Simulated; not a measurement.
# FGaGeH4O: one molecule under many settings, part 2 of 2

Gaussian basis; the settings change from run to run. Earlier steps stand in the parts before.

**7. r2SCAN50/cc-pVTZ-DK**

Set apart from the defaults: a grid of angular degree 23, the search for lower states set to full.

Input file in.yaml:

```yaml
crystal:
  periodic: [false, false, false]
  atoms:
    - {symbol: F, position_ang: [-2.364893, 0.146333, 0.263444]}
    - {symbol: Ga, position_ang: [-1.265129, 1.009678, -0.802589]}
    - {symbol: O, position_ang: [0.410814, 0.514595, -0.594670]}
    - {symbol: Ge, position_ang: [1.101757, -0.696661, 0.513673]}
    - {symbol: H, position_ang: [-1.791578, 2.070979, -1.784172]}
    - {symbol: H, position_ang: [0.801914, -0.286062, 1.965450]}
    - {symbol: H, position_ang: [2.612247, -0.683607, 0.237338]}
    - {symbol: H, position_ang: [0.494877, -2.075255, 0.201536]}
basis:
  gaussian: {orbitals: cc-pVTZ-DK, final_grid: {core_spheres: 8, valence_spheres: 7, degree: 23}}
hamiltonian: {xc: {name: r2SCAN50}}
scf: {lower_state_search: full}
```

Launch:

```
dft run in.yaml --threads 4 --pin off --events-out ev --progress --plain --max-ram 10444MiB
```

The log of the run:

```text
Functional definition: r2SCAN50
  name "r2SCAN50"
  cite "Bursch, Neugebauer, Ehlert & Grimme, J. Chem. Phys. 156, 134105 (2022) doi:10.1063/5.0086040"
  cite "Furness, Kaplan, Ning, Perdew & Sun, J. Phys. Chem. Lett. 11, 8208 (2020) doi:10.1021/acs.jpclett.0c02405"
  cite "Furness, Kaplan, Ning, Perdew & Sun, J. Phys. Chem. Lett. 11, 9248 (2020) doi:10.1021/acs.jpclett.0c03077"
  parent r2scan
  parameter a = 0.5
  parameter k0 = 0.174
  parameter k1 = 0.065
  parameter a1 = 4.9479
  exchange = (1 - a)*r2scan_x(k0 = k0, k1 = k1, a1 = a1) + a*exact_x
  correlation = r2scan_c
1501 factors; their error is unknown
mean field evaluation 1: about -114828.9649 eV, gradient 6.0e1 eV
mean field evaluation 2: about -114822.5283 eV, gradient 8.6e1 eV
mean field evaluation 4: about -114834.6569 eV, gradient 4.5e0 eV
mean field evaluation 8: about -114834.6815 eV, gradient 1.5e-1 eV
mean field evaluation 16: about -114835.6905 eV, gradient 2.7e-4 eV
mean field -114835.69054834 eV, -4220.1337892246 hartree, gradient 4.3e-5 eV, S^2 0.000000; 0 other end points of the search recorded, 0 dependent functions left out
reference -114835.69055719 eV, -4220.1337895501 hartree; 42, 42 occupied and 160, 160 virtual orbitals, 1501 factors
Total energy: -114835.69055719 eV, -4220.1337895501 hartree
Relativity: scalar
```

It took 1.1 s on 4 threads of AMD EPYC 9R45, shared host; peak memory 0.54 GiB.

**8. B97M-V/def2-mTZVP**

This run has unrestricted orbitals, a point charge of 1.00 e beside it.

in.yaml: that of step 7 with these lines changed.

```diff
@@ -12,4 +12,5 @@
 basis:
-  gaussian: {orbitals: cc-pVTZ-DK, final_grid: {core_spheres: 8, valence_spheres: 7, degree: 23}}
-hamiltonian: {xc: {name: r2SCAN50}}
-scf: {lower_state_search: full}
+  gaussian: {orbitals: def2-mTZVP, point_charges: [{charge: 1.00, position_ang: [5.627, -0.604, -0.799]}]}
+magnetization: {spin_polarized: true, initial_magnetization: 0}
+hamiltonian: {xc: {name: B97M-V}}
+output: {forces: true}
```

The command is unchanged.

The log of the run:

```text
Functional definition: B97M-V
  name "B97M-V"
  cite "Mardirossian & Head-Gordon, J. Chem. Phys. 142, 074111 (2015) doi:10.1063/1.4907719"
  cite "Becke, J. Chem. Phys. 107, 8554 (1997) doi:10.1063/1.475007"
  cite "Vydrov & Van Voorhis, J. Chem. Phys. 133, 244103 (2010) doi:10.1063/1.3521275"
  # Of w^i u^j: cxij and so on, Table III.
  parameter cx00 = 1.000
  parameter cx01 = 1.308
  parameter cx02 = 1.901
  parameter cx10 = 0.416
  parameter cx11 = 3.070
  parameter css00 = 1.000
  parameter css02 = -1.855
  parameter css10 = -5.668
  parameter css32 = -20.497
  parameter css42 = -20.364
  parameter cos00 = 1.000
  parameter cos01 = 1.573
  parameter cos03 = -6.298
  parameter cos10 = 2.535
  parameter cos32 = -6.427
  parameter b = 6.0
  parameter c = 0.01
  gx(w, u) = cx00 + cx01*u + cx02*u^2 + (cx10 + cx11*u)*w
  gss(w, u) = css00 + css02*u^2 + css10*w + (css32*w^3 + css42*w^4)*u^2
  gos(w, u) = cos00 + cos01*u + cos03*u^3 + cos10*w + cos32*w^3*u^2
  exchange = spin_sum(e_x_unif_s*gx(b97_w, b97_u_x))
  correlation = spin_sum(e_c_pw_mod_same_spin*gss(b97_w, b97_u_same))
      + integral(e_c_pw_mod_opposite_spin*gos(b97_w_opposite, b97_u_opposite)) + vv10(b, c)
1189 factors; their error is unknown
mean field evaluation 1: about -113697.7088 eV, gradient 5.5e1 eV
mean field evaluation 2: about -113630.0987 eV, gradient 1.3e2 eV
mean field evaluation 4: about -113706.6579 eV, gradient 1.6e1 eV
mean field evaluation 8: about -113707.3968 eV, gradient 2.2e-1 eV
mean field evaluation 16: about -113707.3701 eV, gradient 3.7e-5 eV
mean field -113707.37011228 eV, -4178.6687780025 hartree, gradient 3.7e-5 eV, S^2 0.000000; 0 other end points of the search recorded, 0 dependent functions left out
the calculation of the forces begins
reference -113707.37017679 eV, -4178.6687803732 hartree; 42, 42 occupied and 85, 85 virtual orbitals, 1189 factors
Total energy: -113707.37017679 eV, -4178.6687803732 hartree
Atom 0 at    -2.364893     0.146333     0.263444 Å, force     0.255342     0.023098    -0.070959 eV/Å
Atom 1 at    -1.265129     1.009678    -0.802589 Å, force    -0.644408     0.056860     0.067522 eV/Å
Atom 2 at     0.410814     0.514595    -0.594670 Å, force     0.690368    -0.317466     0.180236 eV/Å
Atom 3 at     1.101757    -0.696661     0.513673 Å, force    -1.174416     0.246873     0.003357 eV/Å
Atom 4 at    -1.791578     2.070979    -1.784172 Å, force     0.079123     0.032957    -0.049915 eV/Å
Atom 5 at     0.801914    -0.286062     1.965450 Å, force     0.202014    -0.011406    -0.004481 eV/Å
Atom 6 at     2.612247    -0.683607     0.237338 Å, force     0.564639     0.002468    -0.142622 eV/Å
Atom 7 at     0.494877    -2.075255     0.201536 Å, force     0.193143    -0.041725    -0.031891 eV/Å
Dipole moment:    -0.218241     0.176775    -0.121686 e Å
```

It took 2.6 s on 4 threads of AMD EPYC 9R45, shared host.

Largest force 1.200 eV/Å, dipole 1.47 D, ⟨S²⟩ 0.000.

**9. PBEsol/x2c-TZVPPall**

Set apart from the defaults: charge +1, multiplicity 2, a grid of angular degree 47.

in.yaml: that of step 8 with these lines changed.

```diff
@@ -12,5 +12,6 @@
 basis:
-  gaussian: {orbitals: def2-mTZVP, point_charges: [{charge: 1.00, position_ang: [5.627, -0.604, -0.799]}]}
-magnetization: {spin_polarized: true, initial_magnetization: 0}
-hamiltonian: {xc: {name: B97M-V}}
+  gaussian: {orbitals: x2c-TZVPPall, final_grid: {core_spheres: 20, valence_spheres: 16, degree: 47}}
+total_charge: 1
+magnetization: {spin_polarized: true, initial_magnetization: 1}
+hamiltonian: {xc: {name: PBEsol}}
 output: {forces: true}
```

Launched as before.

The log of the run:

```text
Functional definition: PBEsol
  name "PBEsol"
  cite "Perdew et al., Phys. Rev. Lett. 100, 136406 (2008) doi:10.1103/PhysRevLett.100.136406"
  cite "Perdew, Burke & Ernzerhof, Phys. Rev. Lett. 77, 3865 (1996) doi:10.1103/PhysRevLett.77.3865"
  parent pbesol
  exchange = pbesol_x
  correlation = pbesol_c
1285 factors; their error is unknown
mean field evaluation 1: about -114689.1444 eV, gradient 9.1e1 eV
mean field evaluation 2: about -114267.7033 eV, gradient 2.3e2 eV
mean field evaluation 4: about -114696.6494 eV, gradient 6.8e1 eV
mean field evaluation 8: about -114714.8201 eV, gradient 6.2e0 eV
mean field evaluation 16: about -114715.0096 eV, gradient 3.1e0 eV
mean field evaluation 32: about -114715.0690 eV, gradient 2.1e-4 eV
mean field evaluation 64: about -114715.0281 eV, gradient 2.0e0 eV
mean field evaluation 96: about -114715.0253 eV, gradient 3.9e-1 eV
mean field evaluation 128: about -114715.0093 eV, gradient 2.3e0 eV
mean field -114715.06902178 eV, -4215.7010298839 hartree, gradient 3.2e-6 eV, S^2 0.753813; 18 other end points of the search recorded, 0 dependent functions left out
the calculation of the forces begins
reference -114715.06906681 eV, -4215.7010315387 hartree; 42, 41 occupied and 172, 173 virtual orbitals, 1285 factors
Total energy: -114715.06906681 eV, -4215.7010315387 hartree
Relativity: scalar
Atom 0 at    -2.364893     0.146333     0.263444 Å, force     0.452217    -0.052057    -0.024513 eV/Å
Atom 1 at    -1.265129     1.009678    -0.802589 Å, force    -2.385105     0.841109    -0.608486 eV/Å
Atom 2 at     0.410814     0.514595    -0.594670 Å, force     1.388888    -0.552990     0.415258 eV/Å
Atom 3 at     1.101757    -0.696661     0.513673 Å, force     1.279455    -0.461919    -0.662394 eV/Å
Atom 4 at    -1.791578     2.070979    -1.784172 Å, force     0.197732    -0.069867     0.128500 eV/Å
Atom 5 at     0.801914    -0.286062     1.965450 Å, force    -0.299123     0.135760     0.516898 eV/Å
Atom 6 at     2.612247    -0.683607     0.237338 Å, force    -0.051599     0.275982     0.106413 eV/Å
Atom 7 at     0.494877    -2.075255     0.201536 Å, force    -0.582465    -0.116018     0.128325 eV/Å
Dipole moment:     0.522136    -0.088450     0.054397 e Å
```

Run time: 13 s. Hardware: 4 threads of AMD EPYC 9R45, shared host; peak memory 0.74 GiB.

Largest force 2.601 eV/Å, ⟨S²⟩ 0.754.

**10. PBEsol/aug-cc-pVDZ**

Options: atoms shaken by 0.03 Å, high accuracy.

Input file in.yaml:

```yaml
crystal:
  periodic: [false, false, false]
  atoms:
    - {symbol: F, position_ang: [-2.362213, 0.171695, 0.266848]}
    - {symbol: Ga, position_ang: [-1.337685, 0.962762, -0.722135]}
    - {symbol: O, position_ang: [0.381934, 0.526890, -0.608559]}
    - {symbol: Ge, position_ang: [1.096027, -0.727432, 0.503395]}
    - {symbol: H, position_ang: [-1.808132, 2.036020, -1.848920]}
    - {symbol: H, position_ang: [0.820982, -0.242020, 1.982782]}
    - {symbol: H, position_ang: [2.598709, -0.674919, 0.253506]}
    - {symbol: H, position_ang: [0.515263, -2.044099, 0.189733]}
basis:
  gaussian: {orbitals: aug-cc-pVDZ}
hamiltonian: {xc: {name: PBEsol}}
accuracy: high
output: {forces: true}
```

The command is unchanged.

The log of the run:

```text
Functional definition: PBEsol
  name "PBEsol"
  cite "Perdew et al., Phys. Rev. Lett. 100, 136406 (2008) doi:10.1103/PhysRevLett.100.136406"
  cite "Perdew, Burke & Ernzerhof, Phys. Rev. Lett. 77, 3865 (1996) doi:10.1103/PhysRevLett.77.3865"
  parent pbesol
  exchange = pbesol_x
  correlation = pbesol_c
3160 factors; integrals over basis functions are off by at most 4.4e-9 eV
mean field evaluation 1: about -113598.7548 eV, gradient 7.6e1 eV
mean field evaluation 2: about -113483.5841 eV, gradient 2.0e2 eV
mean field evaluation 4: about -113608.1581 eV, gradient 2.6e1 eV
mean field evaluation 8: about -113609.2253 eV, gradient 4.7e-1 eV
mean field evaluation 16: about -113609.2253 eV, gradient 8.8e-5 eV
mean field -113609.22530006 eV, -4175.0620226785 hartree, gradient 3.8e-8 eV, S^2 0.000000; 0 other end points of the search recorded, 0 dependent functions left out
the calculation of the forces begins
reference -113609.22531188 eV, -4175.0620231127 hartree; 42, 42 occupied and 112, 112 virtual orbitals, 3160 factors
Total energy: -113609.22531188 eV, -4175.0620231127 hartree
Atom 0 at    -2.362213     0.171695     0.266848 Å, force    -3.197087    -2.459826     3.135630 eV/Å
Atom 1 at    -1.337685     0.962762    -0.722135 Å, force     2.610340     3.126070    -3.918888 eV/Å
Atom 2 at     0.381934     0.526890    -0.608559 Å, force     0.464814    -0.161773     0.018433 eV/Å
Atom 3 at     1.096027    -0.727432     0.503395 Å, force     0.102969     1.629144     0.828018 eV/Å
Atom 4 at    -1.808132     2.036020    -1.848920 Å, force     0.226996    -0.594051     0.719206 eV/Å
Atom 5 at     0.820982    -0.242020     1.982782 Å, force     0.009470    -0.266818    -0.386520 eV/Å
Atom 6 at     2.598709    -0.674919     0.253506 Å, force     0.360045    -0.009770    -0.151894 eV/Å
Atom 7 at     0.515263    -2.044099     0.189733 Å, force    -0.577546    -1.262976    -0.243986 eV/Å
Dipole moment:     0.064315    -0.014779    -0.036464 e Å
```

Wall time 3.6 s (4 threads of AMD EPYC 9R45, shared host); peak memory 0.66 GiB.

Largest force 5.652 eV/Å, dipole 0.36 D.

**11. All runs side by side**

```tsv
level	charge	multiplicity	geometry	functions	energy (eV)	time
wB97/STO-3G	0	1	shaken	50	-112393.623	3 s
RPBE/aug-cc-pVDZ	1	2	relaxed	154	-113710.732	4.9 s
rPW86-PBE/pcseg-2	0	1	relaxed	202	-113784.108	1.7 s
revPBE0/def2-SVPD	0	1	relaxed	154	-113700.107	0.6 s
B97M-V/STO-3G	0	1	relaxed	50	-112382.610	1.3 s
r2SCAN50/cc-pVTZ-DK	0	1	relaxed	202	-114835.691	1.1 s
B97M-V/def2-mTZVP	0	1	relaxed, point charge	127	-113707.370	2.6 s
PBEsol/x2c-TZVPPall	1	2	relaxed	214	-114715.069	13 s
PBEsol/aug-cc-pVDZ	0	1	shaken	154	-113609.225	3.6 s
```

**12. Results**

This closing draws on all 2 parts.

| quantity | value |
| --- | --- |
| runs | 9 |
| quickest | revPBE0/def2-SVPD, 0.6 s |
| slowest | PBEsol/x2c-TZVPPall, 13 s |
| spread of total energies, same state and geometry | 2453.1 eV |

**Reading.** PBEsol/x2c-TZVPPall took 22 times as long as revPBE0/def2-SVPD. The jobs differ in tasks and options as well as level. Total energies at one charge and spin differ by 2453 eV between levels, so only differences within one level mean anything. Some of these runs are scalar-relativistic and others not, which shifts the totals of all-electron atoms past neon by several eV an atom and more; core potentials, where a basis has them, take the core out of the total altogether. At the PBE0-D4/def2-TZVP geometry and in the same state, the sound runs without point charges leave forces up to 0.86 eV/Å (rPW86-PBE/pcseg-2), against 5.7 eV/Å where the atoms were moved.
